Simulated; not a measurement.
# Al2Te3: one candidate structure

Where does Al2Te3 go from the start given, structure listed in a database for this formula (R3, No. 146)?

Program: an electronic-structure code. Level of theory: DFT PBE, scalar-relativistic, plane waves, PAW. These are calculated values, not measurements.

## 1. The system as given

The structure is trigonal, space group R3 (No. 146). Conventional cell: a = 7.324 Å, b = 7.324 Å, c = 21.600 Å, α = 90.00°, β = 90.00°, γ = 120.00°. Around Al (site symmetry 1) lie 4 Te at 2.54 to 2.76 Å. Around Al (site symmetry 3) lie 3 Te at 2.58 Å. Te (site symmetry 1) is surrounded by 2 Al at 2.54 to 2.58 Å. Around Te (site symmetry 3) lie 3 Al at 2.76 Å. Te (site symmetry 3) is surrounded by 3 Al at 2.72 Å.

As a file:

```xyz
10
Lattice="3.6618 2.1141 7.2001 -3.6618 2.1141 7.2001 0.0000 -4.2283 7.2001" Properties=species:S:1:pos:R:3 pbc="T T T"
Al   -1.2819    2.1228   11.0514
Al    0.0000    0.0000   13.5973
Al   -1.1975   -2.1716   11.0514
Al    2.4794    0.0487   11.0514
Te   -1.3712    2.1801   13.5869
Te    0.0000    0.0000   17.0129
Te   -1.2025   -2.2775   13.5869
Te    0.0000    0.0000    9.9440
Te    2.5736    0.0974   13.5869
Te    0.0000    0.0000    2.5319
```

## 2. Probe: one point at the start

File input.yaml:

```yaml
crystal:
  lattice:
    - [3.6618150129, 2.1141498834, 7.2000603522]
    - [-3.6618150129, 2.1141498834, 7.2000603522]
    - [0.0, -4.2282997669, 7.2000603522]
  atoms:
    - { symbol: Al, position: [0.50395, 0.854017, 0.176933] }
    - { symbol: Al, position: [0.62949867, 0.62949867, 0.62949867] }
    - { symbol: Al, position: [0.176933, 0.50395, 0.854017] }
    - { symbol: Al, position: [0.854017, 0.176933, 0.50395] }
    - { symbol: Te, position: [0.613662, 0.988112, 0.285279] }
    - { symbol: Te, position: [0.78762667, 0.78762667, 0.78762667] }
    - { symbol: Te, position: [0.285279, 0.613662, 0.988112] }
    - { symbol: Te, position: [0.460367, 0.460367, 0.460367] }
    - { symbol: Te, position: [0.988112, 0.285279, 0.613662] }
    - { symbol: Te, position: [0.117218, 0.117218, 0.117218] }
basis:
  ecutwfc: 420
kpoints:
  mp_grid: { grid: [3, 3, 3] }
hamiltonian:
  xc: pbe
scf:
  occupations: { method: gaussian, width: 0.1 }
  lower_state_search: "off"
output:
  forces: true
  stress: true
  eigenvalues: true
```

Started as:

```
dft run input.yaml --threads 4 --pin off --max-ram 10240MiB --backend cpu --events-out ev --progress --plain --runs-dir out
```

Output, shortened:

```text
Warning: RAYON_NUM_THREADS=4 ignored (pool sized by the plan → 4); use --threads N
[...]
Pseudopotentials: kind: paw
Pseudopotential: Al, paw, valence charge 3, recommended cutoff 420 eV (normal), Al.paw
Pseudopotential: Te, paw, valence charge 16, recommended cutoff 420 eV (normal), Te.paw
Functional definition: PBE
[...]
Crystal: 10 atoms, lattice volume = 334.441 Å³
Basis set: ecut = 420 eV, 6493 PW (Γ), exchange–correlation on 120×120×120 points (8 copies of the dense FFT grid, shifted against one another)
Bands: 65, of which v1, the nominal top of the filled ones, is band 54 counted from 1 (53 counted from 0)
Symmetry: 3 space group operations
Space group: R3 (ITA 146), of the structure as read, at distance tolerance 6.9e-5 Å
[...]
Entropy (-TS):   -0.000000 eV (-0.000 meV/atom)
Fermi energy:    6.185277 eV
[...]
--- Forces (eV/Å), atoms counted from 1 ---
  atom   1  Al     0.00047681     0.00129397    -0.02290033
  atom   2  Al     0.00000000    -0.00000000     0.00114479
  atom   3  Al    -0.00135901    -0.00023406    -0.02290033
  atom   4  Al     0.00088221    -0.00105991    -0.02290033
  atom   5  Te     0.01409804     0.09113406     0.04268983
  atom   6  Te    -0.00000000     0.00000000    -0.00155316
  atom   7  Te    -0.08597343    -0.03335777     0.04268983
  atom   8  Te    -0.00000000     0.00000000    -0.11311244
[...]
--- Stress (GPa, compression-positive) ---
        0.012824       0.000000      -0.000000
       -0.000000       0.012824      -0.000000
       -0.000000      -0.000000       0.087555
  P = ⅓ Tr σ = 0.0377 GPa (0.377 kbar)
--- Band table (eV; the first three rows and the last of 6) ---
[...]
```

It took 2.9 s on 4 threads of Intel Xeon 6975P-C (Granite Rapids), shared host; peak memory 0.79 GiB.

From the probe: pressure 0.0 GPa, largest force 0.11 eV/Å, gap on this mesh 0.70 eV. By this gap the next run takes a mesh of 6×6×6 and a smearing of 0.02 eV.

[end of part 1 of 3]
